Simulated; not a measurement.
# CH6AlFSi: one molecule under many settings

Aim: run CH6AlFSi under a spread of inputs, and see what each costs and gives.

Program: an electronic-structure code, Gaussian basis. Level of theory: the settings change from run to run. These are calculated values, not measurements.

## Step 1: The geometry

An earlier PBE0-D4 in a triple-zeta def2 set relaxation fixed the geometry.

SMILES `[F][AlH][CH2][SiH3]`, 10 atoms, charge 0, spin multiplicity 1.

Atoms are counted from 1 here; the program's logs count them from 0.

Bond lengths: F1–Al2 1.652 Å, Al2–C3 1.935 Å, Al2–H5 1.577 Å, C3–Si4 1.869 Å, C3–H6 1.096 Å, C3–H7 1.096 Å, Si4–H8 1.490 Å, Si4–H9 1.488 Å, Si4–H10 1.488 Å. Angles: F1–Al2–C3 118.0°, F1–Al2–H5 116.7°, C3–Al2–H5 125.3°, Al2–C3–Si4 114.6°, Al2–C3–H6 108.6°, Al2–C3–H7 109.3°, Si4–C3–H6 107.9°, Si4–C3–H7 108.1°, H6–C3–H7 108.1°, C3–Si4–H8 110.1°, C3–Si4–H9 110.3°, C3–Si4–H10 112.3°, H8–Si4–H9 107.7°, H8–Si4–H10 108.0°, H9–Si4–H10 108.4°.

## Step 2: CCSD(T)/STO-3G

Set apart from the defaults: charge +1, multiplicity 2, coordinates scaled by 1.12, correlated electrons set to outside_noble_gas, 4 DIIS vectors, high accuracy.

The input, in.yaml:

```yaml
crystal:
  periodic: [false, false, false]
  atoms:
    - {symbol: F, position_ang: [-1.271079, 0.231882, 2.965536]}
    - {symbol: Al, position_ang: [-1.587452, 0.341501, 1.145822]}
    - {symbol: C, position_ang: [0.074225, 0.855697, -0.146869]}
    - {symbol: Si, position_ang: [1.183219, -0.781587, -0.831852]}
    - {symbol: H, position_ang: [-3.235163, 0.007214, 0.605090]}
    - {symbol: H, position_ang: [-0.361622, 1.453367, -1.127074]}
    - {symbol: H, position_ang: [0.835802, 1.609613, 0.451003]}
    - {symbol: H, position_ang: [0.183210, -1.861702, -1.618821]}
    - {symbol: H, position_ang: [1.883540, -1.581623, 0.451673]}
    - {symbol: H, position_ang: [2.388393, -0.331707, -1.891259]}
basis:
  gaussian: {orbitals: STO-3G}
total_charge: 1
magnetization: {spin_polarized: true, initial_magnetization: 1}
hamiltonian: {xc: {name: HF}}
correlation: {method: ccsd_t, electrons: outside_noble_gas, diis_vectors: 4}
accuracy: high
```

Launch:

```sh
$ dft run in.yaml --threads 2 --pin off --events-out ev --progress --plain --max-ram 4352MiB
```

The log of the run, cut to the lines that bear on the results:

```text
Functional definition: HF
  name "HF"
  cite "Fock, Z. Phys. 61, 126 (1930) doi:10.1007/BF01340294"
  parent pbe
[...]
669 factors; integrals over basis functions are off by at most 2.5e-8 eV
[...]
mean field -18046.68363710 eV, -663.2033911820 hartree, gradient 3.8e-8 eV, S^2 0.752946; 10 other end points of the search recorded, 0 dependent functions left out
determinant -18046.68363710 eV, -663.2033911820 hartree, with singles and doubles -18052.92678578 eV, -663.4328226643 hartree
determinant -18046.48817146 eV, -663.1962079520 hartree, with singles and doubles -18052.54986587 eV, -663.4189711128 hartree
determinant -18046.01205815 eV, -663.1787111108 hartree, with singles and doubles -18052.63430369 eV, -663.4220741457 hartree
determinant -18046.00888020 eV, -663.1785943231 hartree, with singles and doubles -18052.66863716 eV, -663.4233358774 hartree
determinant -18046.68363710 eV, -663.2033911820 hartree, with singles and doubles -18052.99925650 eV, -663.4354859142 hartree
determinant -18046.48817146 eV, -663.1962079520 hartree, with singles and doubles -18052.55034628 eV, -663.4189887676 hartree
determinant -18046.01205815 eV, -663.1787111108 hartree, with singles and doubles -18052.74952248 eV, -663.4263083581 hartree
determinant -18046.00888020 eV, -663.1785943231 hartree, with singles and doubles -18052.78094685 eV, -663.4274631822 hartree
12 core orbitals not correlated: weight in the atoms' cores, before any rotation towards them, 0.999 or more for the frozen orbitals, at most 0.000 for the correlated occupied ones
reference -18046.68363710 eV, -663.2033911820 hartree; 12, 11 occupied and 10, 11 virtual orbitals, 669 factors
second order -4.41485856 eV of doubles, -0.00000000 eV of singles
cycle   1  -6.31561266 eV  change    6.7e-6 eV  update   6.8e-6
[...]
cycle  66  -6.31561336 eV  change   -1.2e-9 eV  update   1.7e-9
perturbative correction -0.14988776 eV, -0.0055082734 hartree
Total energy: -18053.14913822 eV, -663.4409939655 hartree
```

It took 9 s on 2 threads of Arm Neoverse V1, shared host.

⟨S²⟩ 0.753, T1 0.051 (high: a single determinant is a poor start).

## Step 3: r2SCAN0/def2-SVPD

Options: atoms shaken by 0.03 Å, density fitting with def2-universal-jkfit, D4 dispersion, relativity set to scalar.

The input, in.yaml:

```yaml
crystal:
  periodic: [false, false, false]
  atoms:
    - {symbol: F, position_ang: [-1.166979, 0.209458, 2.718366]}
    - {symbol: Al, position_ang: [-1.493042, 0.281431, 0.996676]}
    - {symbol: C, position_ang: [0.058879, 0.741437, -0.112138]}
    - {symbol: Si, position_ang: [1.043500, -0.670392, -0.709253]}
    - {symbol: H, position_ang: [-2.851315, 0.031023, 0.526726]}
    - {symbol: H, position_ang: [-0.355199, 1.273633, -1.025753]}
    - {symbol: H, position_ang: [0.814120, 1.419054, 0.404352]}
    - {symbol: H, position_ang: [0.164074, -1.689973, -1.423426]}
    - {symbol: H, position_ang: [1.642898, -1.364469, 0.382396]}
    - {symbol: H, position_ang: [2.099942, -0.272645, -1.719616]}
basis:
  gaussian: {orbitals: def2-SVPD, fitting: {mean_field: def2-universal-jkfit}}
hamiltonian: {xc: {name: r2SCAN0}, dispersion: d4, pseudopotentials: {relativity: scalar}}
output: {forces: true}
```

Same command.

The log of the run, cut to the lines that bear on the results:

```text
Functional definition: r2SCAN0
  name "r2SCAN0"
  cite "Bursch, Neugebauer, Ehlert & Grimme, J. Chem. Phys. 156, 134105 (2022) doi:10.1063/5.0086040"
  cite "Furness, Kaplan, Ning, Perdew & Sun, J. Phys. Chem. Lett. 11, 8208 (2020) doi:10.1021/acs.jpclett.0c02405"
  cite "Furness, Kaplan, Ning, Perdew & Sun, J. Phys. Chem. Lett. 11, 9248 (2020) doi:10.1021/acs.jpclett.0c03077"
  parent r2scan
[...]
516 factors; integrals over basis functions are off by at most 3.5e-1 eV
[...]
mean field -18344.97588750 eV, -674.1654291943 hartree, gradient 6.1e-5 eV, S^2 0.000000; 0 other end points of the search recorded, 0 dependent functions left out
[...]
reference -18344.97590107 eV, -674.1654296930 hartree; 24, 24 occupied and 115, 115 virtual orbitals, 516 factors
Total energy: -18345.02982835 eV, -674.1674114839 hartree
Relativity: scalar
Atom 0 at    -1.166979     0.209458     2.718366 Å, force    -0.448310     0.022744    -1.778607 eV/Å
Atom 1 at    -1.493042     0.281431     0.996676 Å, force     2.758185     0.526146     2.250188 eV/Å
Atom 2 at     0.058879     0.741437    -0.112138 Å, force    -0.432564     1.604786     0.055643 eV/Å
Atom 3 at     1.043500    -0.670392    -0.709253 Å, force    -0.123175    -0.621021    -1.940004 eV/Å
Atom 4 at    -2.851315     0.031023     0.526726 Å, force    -1.826181    -0.368217    -0.590824 eV/Å
Atom 5 at    -0.355199     1.273633    -1.025753 Å, force     0.483993    -0.349816     0.853809 eV/Å
Atom 6 at     0.814120     1.419054     0.404352 Å, force    -1.031957    -0.524587    -0.443481 eV/Å
Atom 7 at     0.164074    -1.689973    -1.423426 Å, force     0.223211     0.354813     0.238259 eV/Å
Atom 8 at     1.642898    -1.364469     0.382396 Å, force     0.647352    -0.572952     0.981177 eV/Å
Atom 9 at     2.099942    -0.272645    -1.719616 Å, force    -0.250556    -0.071896     0.373840 eV/Å
Dipole moment:    -0.095538     0.210208    -0.392060 e Å
```

Wall time 4.8 s (2 threads of Arm Neoverse V1, shared host).

Largest force 3.598 eV/Å, dipole 2.19 D.

## Step 4: PBEsol/6-31++G**

Set apart from the defaults: coordinates scaled by 1.25, relativity set to none.

The input, in.yaml:

```yaml
crystal:
  periodic: [false, false, false]
  atoms:
    - {symbol: F, position_ang: [-1.418615, 0.258796, 3.309749]}
    - {symbol: Al, position_ang: [-1.771710, 0.381140, 1.278819]}
    - {symbol: C, position_ang: [0.082840, 0.955019, -0.163916]}
    - {symbol: Si, position_ang: [1.320557, -0.872307, -0.928406]}
    - {symbol: H, position_ang: [-3.610673, 0.008051, 0.675324]}
    - {symbol: H, position_ang: [-0.403596, 1.622061, -1.257895]}
    - {symbol: H, position_ang: [0.932815, 1.796443, 0.503351]}
    - {symbol: H, position_ang: [0.204475, -2.077792, -1.806720]}
    - {symbol: H, position_ang: [2.102165, -1.765204, 0.504099]}
    - {symbol: H, position_ang: [2.665617, -0.370209, -2.110780]}
basis:
  gaussian: {orbitals: "6-31++G**"}
hamiltonian: {xc: {name: PBEsol}, pseudopotentials: {relativity: none}}
output: {forces: true}
```

The command is unchanged.

The log of the run, cut to the lines that bear on the results:

```text
Functional definition: PBEsol
  name "PBEsol"
  cite "Perdew et al., Phys. Rev. Lett. 100, 136406 (2008) doi:10.1103/PhysRevLett.100.136406"
  cite "Perdew, Burke & Ernzerhof, Phys. Rev. Lett. 77, 3865 (1996) doi:10.1103/PhysRevLett.77.3865"
  parent pbesol
[...]
1182 factors; their error is unknown
[...]
mean field -18267.34161403 eV, -671.3124222666 hartree, gradient 3.8e-5 eV, S^2 0.000000; 0 other end points of the search recorded, 0 dependent functions left out
[...]
reference -18267.34171585 eV, -671.3124260086 hartree; 24, 24 occupied and 96, 96 virtual orbitals, 1182 factors
Total energy: -18267.34171585 eV, -671.3124260086 hartree
Atom 0 at    -1.418615     0.258796     3.309749 Å, force    -0.658824     0.232847    -3.825834 eV/Å
Atom 1 at    -1.771710     0.381140     1.278819 Å, force     0.565178    -0.063193     1.341213 eV/Å
Atom 2 at     0.082840     0.955019    -0.163916 Å, force     0.657766     1.546698    -0.594775 eV/Å
Atom 3 at     1.320557    -0.872307    -0.928406 Å, force    -0.050912    -0.182557     0.077603 eV/Å
Atom 4 at    -3.610673     0.008051     0.675324 Å, force     2.207974     0.442945     0.776485 eV/Å
Atom 5 at    -0.403596     1.622061    -1.257895 Å, force     1.461619    -2.010549     3.278509 eV/Å
Atom 6 at     0.932815     1.796443     0.503351 Å, force    -2.551304    -2.559601    -2.031020 eV/Å
Atom 7 at     0.204475    -2.077792    -1.806720 Å, force     1.687468     1.887651     1.357179 eV/Å
Atom 8 at     2.102165    -1.765204     0.504099 Å, force    -1.229950     1.418600    -2.203222 eV/Å
Atom 9 at     2.665617    -0.370209    -2.110780 Å, force    -2.089014    -0.712842     1.823862 eV/Å
Dipole moment:    -0.015806     0.161787    -0.631057 e Å
```

Wall time 2.4 s (2 threads of Arm Neoverse V1, shared host).

Largest force 4.146 eV/Å, dipole 3.13 D.

## Step 5: PBEsol/x2c-TZVPPall

Set apart from the defaults: D3(BJ) with three-body dispersion.

The input, in.yaml:

```yaml
crystal:
  periodic: [false, false, false]
  atoms:
    - {symbol: F, position_ang: [-1.134892, 0.207037, 2.647800]}
    - {symbol: Al, position_ang: [-1.417368, 0.304912, 1.023056]}
    - {symbol: C, position_ang: [0.066272, 0.764015, -0.131133]}
    - {symbol: Si, position_ang: [1.056446, -0.697845, -0.742725]}
    - {symbol: H, position_ang: [-2.888539, 0.006441, 0.540259]}
    - {symbol: H, position_ang: [-0.322877, 1.297649, -1.006316]}
    - {symbol: H, position_ang: [0.746252, 1.437155, 0.402681]}
    - {symbol: H, position_ang: [0.163580, -1.662234, -1.445376]}
    - {symbol: H, position_ang: [1.681732, -1.412163, 0.403279]}
    - {symbol: H, position_ang: [2.132494, -0.296167, -1.688624]}
basis:
  gaussian: {orbitals: x2c-TZVPPall}
hamiltonian: {xc: {name: PBEsol}, dispersion: d3bjatm}
output: {forces: true}
```

Same command.

The log of the run, cut to the lines that bear on the results:

```text
Functional definition: PBEsol
  name "PBEsol"
  cite "Perdew et al., Phys. Rev. Lett. 100, 136406 (2008) doi:10.1103/PhysRevLett.100.136406"
  cite "Perdew, Burke & Ernzerhof, Phys. Rev. Lett. 77, 3865 (1996) doi:10.1103/PhysRevLett.77.3865"
  parent pbesol
[...]
1259 factors; their error is unknown
[...]
mean field -18308.22407350 eV, -672.8148249413 hartree, gradient 5.0e-5 eV, S^2 0.000000; 0 other end points of the search recorded, 0 dependent functions left out
[...]
reference -18308.22412324 eV, -672.8148267690 hartree; 24, 24 occupied and 206, 206 virtual orbitals, 1259 factors
Total energy: -18308.30492483 eV, -672.8177961726 hartree
Relativity: scalar
Atom 0 at    -1.134892     0.207037     2.647800 Å, force     0.041456    -0.015600     0.265667 eV/Å
Atom 1 at    -1.417368     0.304912     1.023056 Å, force     0.078414     0.013561    -0.213114 eV/Å
Atom 2 at     0.066272     0.764015    -0.131133 Å, force    -0.061317    -0.208829     0.081142 eV/Å
Atom 3 at     1.056446    -0.697845    -0.742725 Å, force    -0.102065     0.091271     0.065865 eV/Å
Atom 4 at    -2.888539     0.006441     0.540259 Å, force    -0.144799    -0.031331    -0.040015 eV/Å
Atom 5 at    -0.322877     1.297649    -1.006316 Å, force    -0.108434     0.138465    -0.225479 eV/Å
Atom 6 at     0.746252     1.437155     0.402681 Å, force     0.178844     0.177371     0.141584 eV/Å
Atom 7 at     0.163580    -1.662234    -1.445376 Å, force    -0.101661    -0.121370    -0.087703 eV/Å
Atom 8 at     1.681732    -1.412163     0.403279 Å, force     0.079581    -0.090668     0.136472 eV/Å
Atom 9 at     2.132494    -0.296167    -1.688624 Å, force     0.139980     0.047132    -0.124419 eV/Å
Dipole moment:     0.011648     0.214110    -0.296807 e Å
```

Run time: 3.8 s. Hardware: 2 threads of Arm Neoverse V1, shared host; peak memory 0.28 GiB.

Largest force 0.289 eV/Å, dipole 1.76 D.

(Continued in part 2 of 2.)
